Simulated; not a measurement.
**C₇H₁₂: one molecule under many settings**

How do the results and run time of C₇H₁₂ respond when the settings are drawn wide?

Computed with an electronic-structure code, Gaussian basis. Level: the settings change from run to run.

## (1) The relaxed structure

The structure was relaxed beforehand with PBE0-D4 in a triple-zeta def2 set.

SMILES `CCC1C=CCC1`, 19 atoms, charge 0, spin multiplicity 1.

Atoms are counted from 1 here; the program's logs count them from 0.

Bond lengths: C1–C2 1.519 Å, C1–H8 1.094 Å, C1–H9 1.093 Å, C1–H10 1.092 Å, C2–C3 1.523 Å, C2–H11 1.097 Å, C2–H12 1.096 Å, C3–C4 1.504 Å, C3–C7 1.541 Å, C3–H13 1.102 Å, C4–C5 1.327 Å, C4–H14 1.085 Å, C5–C6 1.500 Å, C5–H15 1.084 Å, C6–C7 1.536 Å, C6–H16 1.098 Å, C6–H17 1.094 Å, C7–H18 1.095 Å and more. Angles: C2–C1–H8 111.0°, C2–C1–H9 111.4°, C2–C1–H10 111.4°, H8–C1–H9 107.5°, H8–C1–H10 107.7°, H9–C1–H10 107.6°, C1–C2–C3 113.2°, C1–C2–H11 110.0°, C1–C2–H12 109.5°, C3–C2–H11 108.6°, C3–C2–H12 109.0°, H11–C2–H12 106.3°, C2–C3–C4 114.3°, C2–C3–C7 114.2°, C2–C3–H13 107.5°, C4–C3–C7 102.2°, C4–C3–H13 108.6°, C7–C3–H13 109.8° and more.

## (2) HSE06/def2-mTZVP

Options: unrestricted orbitals, a grid of angular degree 47, finite nuclei, D4 dispersion.

The input, in.yaml:

```yaml
crystal:
  periodic: [false, false, false]
  atoms:
    - {symbol: C, position_ang: [1.043523, -1.377321, -1.829937]}
    - {symbol: C, position_ang: [1.339471, -0.403183, -0.702762]}
    - {symbol: C, position_ang: [0.128770, 0.423620, -0.289646]}
    - {symbol: C, position_ang: [0.402610, 1.416899, 0.805412]}
    - {symbol: C, position_ang: [-0.558267, 1.439517, 1.721028]}
    - {symbol: C, position_ang: [-1.657876, 0.471803, 1.396143]}
    - {symbol: C, position_ang: [-1.029073, -0.403317, 0.301344]}
    - {symbol: H, position_ang: [0.682632, -0.850674, -2.718311]}
    - {symbol: H, position_ang: [0.276075, -2.100257, -1.541556]}
    - {symbol: H, position_ang: [1.935331, -1.939512, -2.115956]}
    - {symbol: H, position_ang: [1.707193, -0.947206, 0.175394]}
    - {symbol: H, position_ang: [2.147119, 0.272617, -1.005647]}
    - {symbol: H, position_ang: [-0.219005, 0.970170, -1.180854]}
    - {symbol: H, position_ang: [1.277796, 2.057989, 0.804251]}
    - {symbol: H, position_ang: [-0.584867, 2.100840, 2.579690]}
    - {symbol: H, position_ang: [-2.541758, 1.010290, 1.030061]}
    - {symbol: H, position_ang: [-1.989374, -0.108977, 2.261703]}
    - {symbol: H, position_ang: [-0.609800, -1.305429, 0.759862]}
    - {symbol: H, position_ang: [-1.750482, -0.727866, -0.450198]}
basis:
  gaussian: {orbitals: def2-mTZVP, final_grid: {core_spheres: 20, valence_spheres: 16, degree: 47}, nuclear_model: gaussian}
magnetization: {spin_polarized: true, initial_magnetization: 0}
hamiltonian: {xc: {name: HSE06}, dispersion: d4}
output: {forces: true}
```

Run with:

```sh
$ dft run in.yaml --threads 2 --pin off --events-out ev --progress --plain --max-ram 32768MiB --backend cpu
```

The program printed:

```text
Functional definition: HSE06
  name "HSE06"
  cite "Heyd, Scuseria & Ernzerhof, J. Chem. Phys. 118, 8207 (2003) doi:10.1063/1.1564060"
  cite "Krukau, Vydrov, Izmaylov & Scuseria, J. Chem. Phys. 125, 224106 (2006) doi:10.1063/1.2404663"
  cite "Heyd & Scuseria, J. Chem. Phys. 120, 7274 (2004) doi:10.1063/1.1668634"
  cite "Ernzerhof & Perdew, J. Chem. Phys. 109, 3313 (1998) doi:10.1063/1.476928"
  cite "Perdew, Burke & Ernzerhof, Phys. Rev. Lett. 77, 3865 (1996) doi:10.1103/PhysRevLett.77.3865"
  parent pbe
  parameter a = 0.25
  parameter omega = 0.11/bohr
  # The whole range is PBE's own exchange, as in plane waves. The composition of these papers is wPBEh.
  exchange = pbe_x - a*pbe_x_sr(omega) + a*exact_x_sr(omega)
  correlation = pbe_c
1665 factors; integrals over basis functions are off by at most 1.1e-3 eV
168 factors; integrals over basis functions are off by at most 2.4e-7 eV
mean field evaluation 1: about -7430.8244 eV, gradient 5.7e1 eV
mean field evaluation 2: about -7416.6781 eV, gradient 7.7e1 eV
mean field evaluation 4: about -7446.8219 eV, gradient 4.8e0 eV
mean field evaluation 8: about -7446.9062 eV, gradient 5.6e-1 eV
mean field evaluation 16: about -7446.9076 eV, gradient 4.1e-5 eV
mean field -7446.90764069 eV, -273.6688081001 hartree, gradient 4.7e-6 eV, S^2 0.000000; 0 other end points of the search recorded, 0 dependent functions left out
the calculation of the forces begins
reference -7446.90769084 eV, -273.6688099431 hartree; 27, 27 occupied and 142, 142 virtual orbitals, 1665 factors
Total energy: -7447.24933788 eV, -273.6813652402 hartree
Atom 0 at     1.043523    -1.377321    -1.829937 Å, force    -0.000474     0.018801     0.021550 eV/Å
Atom 1 at     1.339471    -0.403183    -0.702762 Å, force    -0.010553    -0.011690    -0.000816 eV/Å
Atom 2 at     0.128770     0.423620    -0.289646 Å, force     0.008087     0.004157    -0.035381 eV/Å
Atom 3 at     0.402610     1.416899     0.805412 Å, force     0.026901     0.009044    -0.011106 eV/Å
Atom 4 at    -0.558267     1.439517     1.721028 Å, force    -0.010086    -0.002564     0.026189 eV/Å
Atom 5 at    -1.657876     0.471803     1.396143 Å, force    -0.017276     0.001886     0.007551 eV/Å
Atom 6 at    -1.029073    -0.403317     0.301344 Å, force    -0.003648    -0.014315     0.004499 eV/Å
Atom 7 at     0.682632    -0.850674    -2.718311 Å, force    -0.000425    -0.005252    -0.010081 eV/Å
Atom 8 at     0.276075    -2.100257    -1.541556 Å, force     0.000008    -0.006396    -0.005718 eV/Å
Atom 9 at     1.935331    -1.939512    -2.115956 Å, force     0.003966    -0.006992    -0.006498 eV/Å
Atom 10 at     1.707193    -0.947206     0.175394 Å, force     0.010924    -0.002800    -0.000046 eV/Å
Atom 11 at     2.147119     0.272617    -1.005647 Å, force     0.013186     0.001150    -0.002161 eV/Å
Atom 12 at    -0.219005     0.970170    -1.180854 Å, force    -0.009276     0.005235    -0.004298 eV/Å
Atom 13 at     1.277796     2.057989     0.804251 Å, force     0.023246     0.012781    -0.004069 eV/Å
Atom 14 at    -0.584867     2.100840     2.579690 Å, force    -0.008581     0.016534     0.022868 eV/Å
Atom 15 at    -2.541758     1.010290     1.030061 Å, force    -0.008239    -0.000804    -0.004093 eV/Å
Atom 16 at    -1.989374    -0.108977     2.261703 Å, force    -0.007509    -0.005096     0.006718 eV/Å
Atom 17 at    -0.609800    -1.305429     0.759862 Å, force    -0.006820    -0.005051     0.001452 eV/Å
Atom 18 at    -1.750482    -0.727866    -0.450198 Å, force    -0.003430    -0.008627    -0.006558 eV/Å
Dipole moment:    -0.026018    -0.015506    -0.031403 e Å
```

It took 16 s on 2 threads of AMD EPYC 7R13, shared host; peak memory 0.75 GiB.

Largest force 0.037 eV/Å, dipole 0.21 D, ⟨S²⟩ 0.000.

## (3) B3LYP5/cc-pVDZ

This run has atoms shaken by 0.08 Å, a point charge of -1.00 e beside it.

The input, in.yaml:

```yaml
crystal:
  periodic: [false, false, false]
  atoms:
    - {symbol: C, position_ang: [1.164547, -1.412138, -1.774531]}
    - {symbol: C, position_ang: [1.219321, -0.502247, -0.616403]}
    - {symbol: C, position_ang: [0.082251, 0.416135, -0.385374]}
    - {symbol: C, position_ang: [0.300072, 1.396808, 0.798198]}
    - {symbol: C, position_ang: [-0.541872, 1.481683, 1.728017]}
    - {symbol: C, position_ang: [-1.574811, 0.563526, 1.342698]}
    - {symbol: C, position_ang: [-1.048130, -0.318166, 0.330922]}
    - {symbol: H, position_ang: [0.788157, -0.895283, -2.705086]}
    - {symbol: H, position_ang: [0.259460, -2.044741, -1.507331]}
    - {symbol: H, position_ang: [1.955401, -1.902599, -2.044004]}
    - {symbol: H, position_ang: [1.768564, -0.976076, 0.298331]}
    - {symbol: H, position_ang: [2.296586, 0.148565, -1.013806]}
    - {symbol: H, position_ang: [-0.217916, 0.982540, -1.227619]}
    - {symbol: H, position_ang: [1.317235, 2.036374, 0.682187]}
    - {symbol: H, position_ang: [-0.668233, 2.012087, 2.692099]}
    - {symbol: H, position_ang: [-2.621842, 1.025493, 0.977049]}
    - {symbol: H, position_ang: [-1.986985, -0.073069, 2.241567]}
    - {symbol: H, position_ang: [-0.600257, -1.266861, 0.873933]}
    - {symbol: H, position_ang: [-1.754214, -0.696815, -0.489448]}
basis:
  gaussian: {orbitals: cc-pVDZ, point_charges: [{charge: -1.00, position_ang: [7.045, 0.689, 0.294]}]}
hamiltonian: {xc: {name: B3LYP5}}
```

Launched as before.

The program printed:

```text
Functional definition: B3LYP5
  name "B3LYP5"
  cite "Stephens, Devlin, Chabalowski & Frisch, J. Phys. Chem. 98, 11623 (1994) doi:10.1021/j100096a001"
  cite "Becke, Phys. Rev. A 38, 3098 (1988) doi:10.1103/PhysRevA.38.3098"
  cite "Lee, Yang & Parr, Phys. Rev. B 37, 785 (1988) doi:10.1103/PhysRevB.37.785"
  cite "Vosko, Wilk & Nusair, Can. J. Phys. 58, 1200 (1980) doi:10.1139/p80-159"
  parameter a0 = 0.2
  parameter ax = 0.72
  parameter ac = 0.81
  exchange = (1 - a0 - ax)*slater_x + ax*b88_x + a0*exact_x
  correlation = (1 - ac)*vwn5_c + ac*lyp_c
1956 factors; their error is unknown
mean field evaluation 1: about -7432.0942 eV, gradient 7.4e1 eV
mean field evaluation 2: about -7417.4655 eV, gradient 1.1e2 eV
mean field evaluation 4: about -7446.4514 eV, gradient 5.4e0 eV
mean field evaluation 8: about -7446.4773 eV, gradient 3.4e-1 eV
mean field evaluation 16: about -7446.4776 eV, gradient 7.4e-5 eV
mean field -7446.47758895 eV, -273.6530039903 hartree, gradient 7.4e-5 eV, S^2 0.000000; 0 other end points of the search recorded, 0 dependent functions left out
reference -7446.47784976 eV, -273.6530135747 hartree; 27, 27 occupied and 131, 131 virtual orbitals, 1956 factors
Total energy: -7446.47784976 eV, -273.6530135747 hartree
```

Run time: 3.6 s. Hardware: 2 threads of AMD EPYC 7R13, shared host; peak memory 0.75 GiB.

## (4) wPBEh/aug-pcseg-2

Options: atoms shaken by 0.03 Å.

The input, in.yaml:

```yaml
crystal:
  periodic: [false, false, false]
  atoms:
    - {symbol: C, position_ang: [1.067647, -1.379159, -1.860181]}
    - {symbol: C, position_ang: [1.346711, -0.405279, -0.681342]}
    - {symbol: C, position_ang: [0.132519, 0.389241, -0.358545]}
    - {symbol: C, position_ang: [0.365489, 1.365811, 0.792590]}
    - {symbol: C, position_ang: [-0.534720, 1.458481, 1.730000]}
    - {symbol: C, position_ang: [-1.650759, 0.454283, 1.361186]}
    - {symbol: C, position_ang: [-1.043776, -0.439139, 0.250602]}
    - {symbol: H, position_ang: [0.695337, -0.858426, -2.709432]}
    - {symbol: H, position_ang: [0.295235, -2.106796, -1.508547]}
    - {symbol: H, position_ang: [1.984082, -1.962026, -2.074151]}
    - {symbol: H, position_ang: [1.748058, -0.978083, 0.237290]}
    - {symbol: H, position_ang: [2.192951, 0.271354, -0.975503]}
    - {symbol: H, position_ang: [-0.265722, 0.991394, -1.179054]}
    - {symbol: H, position_ang: [1.343316, 2.068400, 0.733501]}
    - {symbol: H, position_ang: [-0.527446, 2.138538, 2.612912]}
    - {symbol: H, position_ang: [-2.575719, 1.002804, 1.069206]}
    - {symbol: H, position_ang: [-1.991555, -0.129775, 2.214776]}
    - {symbol: H, position_ang: [-0.588290, -1.274272, 0.754492]}
    - {symbol: H, position_ang: [-1.783729, -0.723578, -0.432443]}
basis:
  gaussian: {orbitals: aug-pcseg-2}
hamiltonian: {xc: {name: wPBEh}}
output: {forces: true}
```

Run with:

```sh
$ dft run in.yaml --threads 2 --pin off --events-out ev --progress --plain --max-ram 32768MiB --backend cuda --devices 0, --max-vram 18GiB
```

The program printed:

```text
Functional definition: wPBEh
  name "wPBEh"
  cite "Heyd, Scuseria & Ernzerhof, J. Chem. Phys. 118, 8207 (2003) doi:10.1063/1.1564060"
  cite "Krukau, Vydrov, Izmaylov & Scuseria, J. Chem. Phys. 125, 224106 (2006) doi:10.1063/1.2404663"
  cite "Heyd & Scuseria, J. Chem. Phys. 120, 7274 (2004) doi:10.1063/1.1668634"
  cite "Ernzerhof & Perdew, J. Chem. Phys. 109, 3313 (1998) doi:10.1063/1.476928"
  cite "Perdew, Burke & Ernzerhof, Phys. Rev. Lett. 77, 3865 (1996) doi:10.1103/PhysRevLett.77.3865"
  parent pbe
  parameter a = 0.25
  parameter omega = 0.11/bohr
  exchange = wpbe_x - a*pbe_x_sr(omega) + a*exact_x_sr(omega)
  correlation = pbe_c
2156 factors; their error is unknown
240 factors; integrals over basis functions are off by at most 1.2e-6 eV
mean field evaluation 1: about -7428.3145 eV, gradient 8.9e1 eV
mean field evaluation 2: about -7397.8575 eV, gradient 1.4e2 eV
mean field evaluation 4: about -7447.8290 eV, gradient 1.2e1 eV
mean field evaluation 8: about -7448.1760 eV, gradient 2.6e-1 eV
mean field evaluation 16: about -7448.1343 eV, gradient 7.1e-4 eV
mean field -7448.13425555 eV, -273.7138853648 hartree, gradient 4.1e-5 eV, S^2 0.000000; 0 other end points of the search recorded, 1 dependent functions left out
the calculation of the forces begins
reference -7448.13433959 eV, -273.7138884531 hartree; 27, 27 occupied and 570, 570 virtual orbitals, 2156 factors
Total energy: -7448.13433959 eV, -273.7138884531 hartree
Atom 0 at     1.067647    -1.379159    -1.860181 Å, force     0.499050    -1.085443     2.237409 eV/Å
Atom 1 at     1.346711    -0.405279    -0.681342 Å, force     1.570952    -0.843206    -0.610069 eV/Å
Atom 2 at     0.132519     0.389241    -0.358545 Å, force    -1.288041     0.782689     2.216855 eV/Å
Atom 3 at     0.365489     1.365811     0.792590 Å, force     4.072794     2.225112    -1.497000 eV/Å
Atom 4 at    -0.534720     1.458481     1.730000 Å, force    -1.604513    -0.790528     0.599783 eV/Å
Atom 5 at    -1.650759     0.454283     1.361186 Å, force    -0.401750     0.837157     0.612342 eV/Å
Atom 6 at    -1.043776    -0.439139     0.250602 Å, force     1.087723     1.690992     1.300526 eV/Å
Atom 7 at     0.695337    -0.858426    -2.709432 Å, force    -0.154874     0.374152    -0.825108 eV/Å
Atom 8 at     0.295235    -2.106796    -1.508547 Å, force     0.480419     0.437869    -0.494689 eV/Å
Atom 9 at     1.984082    -1.962026    -2.074151 Å, force    -0.520552     0.325336    -0.241737 eV/Å
Atom 10 at     1.748058    -0.978083     0.237290 Å, force    -0.827510     0.792196    -1.272102 eV/Å
Atom 11 at     2.192951     0.271354    -0.975503 Å, force    -0.666430    -0.407855     0.237120 eV/Å
Atom 12 at    -0.265722     0.991394    -1.179054 Å, force     0.353672    -0.150612    -0.457414 eV/Å
Atom 13 at     1.343316     2.068400     0.733501 Å, force    -2.280449    -1.676639     0.245350 eV/Å
Atom 14 at    -0.527446     2.138538     2.612912 Å, force    -0.080354    -0.698659    -0.902598 eV/Å
Atom 15 at    -2.575719     1.002804     1.069206 Å, force     0.558069    -0.212719    -0.219946 eV/Å
Atom 16 at    -1.991555    -0.129775     2.214776 Å, force     0.131631    -0.190175     0.171693 eV/Å
Atom 17 at    -0.588290    -1.274272     0.754492 Å, force    -0.013932    -0.693764     0.006073 eV/Å
Atom 18 at    -1.783729    -0.723578    -0.432443 Å, force    -0.915905    -0.715902    -1.106487 eV/Å
Dipole moment:    -0.044679    -0.030365    -0.044532 e Å
```

Wall time 20 s (1 × H100 (card shared with other runs) with 2 threads of AMD EPYC 7R13, shared host); peak host memory 1.3 GiB.

Largest force 4.876 eV/Å, dipole 0.34 D.

## (5) RPBE/def2-TZVPP

Options: charge +1, multiplicity 2, high accuracy.

The input, in.yaml:

```yaml
crystal:
  periodic: [false, false, false]
  atoms:
    - {symbol: C, position_ang: [1.043523, -1.377321, -1.829937]}
    - {symbol: C, position_ang: [1.339471, -0.403183, -0.702762]}
    - {symbol: C, position_ang: [0.128770, 0.423620, -0.289646]}
    - {symbol: C, position_ang: [0.402610, 1.416899, 0.805412]}
    - {symbol: C, position_ang: [-0.558267, 1.439517, 1.721028]}
    - {symbol: C, position_ang: [-1.657876, 0.471803, 1.396143]}
    - {symbol: C, position_ang: [-1.029073, -0.403317, 0.301344]}
    - {symbol: H, position_ang: [0.682632, -0.850674, -2.718311]}
    - {symbol: H, position_ang: [0.276075, -2.100257, -1.541556]}
    - {symbol: H, position_ang: [1.935331, -1.939512, -2.115956]}
    - {symbol: H, position_ang: [1.707193, -0.947206, 0.175394]}
    - {symbol: H, position_ang: [2.147119, 0.272617, -1.005647]}
    - {symbol: H, position_ang: [-0.219005, 0.970170, -1.180854]}
    - {symbol: H, position_ang: [1.277796, 2.057989, 0.804251]}
    - {symbol: H, position_ang: [-0.584867, 2.100840, 2.579690]}
    - {symbol: H, position_ang: [-2.541758, 1.010290, 1.030061]}
    - {symbol: H, position_ang: [-1.989374, -0.108977, 2.261703]}
    - {symbol: H, position_ang: [-0.609800, -1.305429, 0.759862]}
    - {symbol: H, position_ang: [-1.750482, -0.727866, -0.450198]}
basis:
  gaussian: {orbitals: def2-TZVPP}
total_charge: 1
magnetization: {spin_polarized: true, initial_magnetization: 1}
hamiltonian: {xc: {name: RPBE}}
accuracy: high
```

The command is unchanged.

The program printed:

```text
Functional definition: RPBE
  name "RPBE"
  cite "Hammer, Hansen & Nørskov, Phys. Rev. B 59, 7413 (1999) doi:10.1103/PhysRevB.59.7413"
  cite "Perdew, Burke & Ernzerhof, Phys. Rev. Lett. 77, 3865 (1996) doi:10.1103/PhysRevLett.77.3865"
  parameter kappa = 0.804
  parameter beta = 0.06672455060314922
  exchange = rpbe_x(kappa = kappa, mu = beta*pi^2/3)
  correlation = pbe_c(beta = beta)
6991 factors; integrals over basis functions are off by at most 4.5e-8 eV
mean field evaluation 1: about -7421.5107 eV, gradient 7.5e1 eV
mean field evaluation 2: about -7347.4423 eV, gradient 1.4e2 eV
mean field evaluation 4: about -7444.9197 eV, gradient 2.7e1 eV
mean field evaluation 8: about -7449.1431 eV, gradient 4.6e-1 eV
mean field evaluation 16: about -7449.1381 eV, gradient 1.8e-3 eV
mean field evaluation 32: about -7445.0615 eV, gradient 1.6e1 eV
mean field -7449.13809588 eV, -273.7507758164 hartree, gradient 8.4e-8 eV, S^2 0.751672; 3 other end points of the search recorded, 0 dependent functions left out
reference -7449.13810071 eV, -273.7507759940 hartree; 27, 26 occupied and 358, 359 virtual orbitals, 6991 factors
Total energy: -7449.13810071 eV, -273.7507759940 hartree
```

Wall time 35 s (1 × H100 (card shared with other runs) with 2 threads of AMD EPYC 7R13, shared host); peak host memory 1.7 GiB.

⟨S²⟩ 0.752.

## (6) r2SCAN0/6-31G

Set apart from the defaults: atoms shaken by 0.15 Å, D4 dispersion.

The input, in.yaml:

```yaml
crystal:
  periodic: [false, false, false]
  atoms:
    - {symbol: C, position_ang: [1.025271, -1.093943, -1.605184]}
    - {symbol: C, position_ang: [1.423754, -0.396949, -0.623348]}
    - {symbol: C, position_ang: [0.222767, 0.539315, -0.416575]}
    - {symbol: C, position_ang: [0.232433, 1.463255, 0.755474]}
    - {symbol: C, position_ang: [-0.453808, 1.445450, 1.871042]}
    - {symbol: C, position_ang: [-1.595807, 0.620808, 1.310912]}
    - {symbol: C, position_ang: [-0.872483, -0.350910, 0.211610]}
    - {symbol: H, position_ang: [0.461904, -0.747466, -2.789810]}
    - {symbol: H, position_ang: [0.391100, -2.199520, -1.425751]}
    - {symbol: H, position_ang: [1.937981, -1.805837, -2.157506]}
    - {symbol: H, position_ang: [1.654522, -0.873964, -0.058217]}
    - {symbol: H, position_ang: [2.363109, 0.115522, -1.359171]}
    - {symbol: H, position_ang: [-0.232563, 0.900607, -1.396101]}
    - {symbol: H, position_ang: [1.210108, 1.906682, 0.843170]}
    - {symbol: H, position_ang: [-0.342175, 2.008371, 2.579475]}
    - {symbol: H, position_ang: [-2.370134, 1.039536, 0.989430]}
    - {symbol: H, position_ang: [-2.066349, 0.163993, 2.305989]}
    - {symbol: H, position_ang: [-0.491815, -1.612660, 0.464962]}
    - {symbol: H, position_ang: [-1.785209, -0.751448, -0.296883]}
basis:
  gaussian: {orbitals: 6-31G}
hamiltonian: {xc: {name: r2SCAN0}, dispersion: d4}
```

Run with:

```sh
$ dft run in.yaml --threads 2 --pin off --events-out ev --progress --plain --max-ram 32768MiB --backend cpu
```

The program printed:

```text
Functional definition: r2SCAN0
  name "r2SCAN0"
  cite "Bursch, Neugebauer, Ehlert & Grimme, J. Chem. Phys. 156, 134105 (2022) doi:10.1063/5.0086040"
  cite "Furness, Kaplan, Ning, Perdew & Sun, J. Phys. Chem. Lett. 11, 8208 (2020) doi:10.1021/acs.jpclett.0c02405"
  cite "Furness, Kaplan, Ning, Perdew & Sun, J. Phys. Chem. Lett. 11, 9248 (2020) doi:10.1021/acs.jpclett.0c03077"
  parent r2scan
  parameter a = 0.25
  parameter k0 = 0.174
  parameter k1 = 0.065
  parameter a1 = 4.9479
  exchange = (1 - a)*r2scan_x(k0 = k0, k1 = k1, a1 = a1) + a*exact_x
  correlation = r2scan_c
1273 factors; integrals over basis functions are off by at most 1.9e-4 eV
mean field evaluation 1: about -7425.3700 eV, gradient 5.7e1 eV
mean field evaluation 2: about -7421.6916 eV, gradient 6.6e1 eV
mean field evaluation 4: about -7433.7635 eV, gradient 3.6e0 eV
mean field evaluation 8: about -7434.2617 eV, gradient 2.5e-1 eV
mean field evaluation 16: about -7434.2619 eV, gradient 7.4e-5 eV
mean field -7434.26185692 eV, -273.2040841181 hartree, gradient 3.3e-5 eV, S^2 0.000000; 0 other end points of the search recorded, 0 dependent functions left out
reference -7434.26186368 eV, -273.2040843664 hartree; 27, 27 occupied and 60, 60 virtual orbitals, 1273 factors
Total energy: -7434.39893158 eV, -273.2091215189 hartree
```

Wall time 3.6 s (2 threads of AMD EPYC 7R13, shared host); peak memory 0.75 GiB.

(Continued in part 2 of 2.)
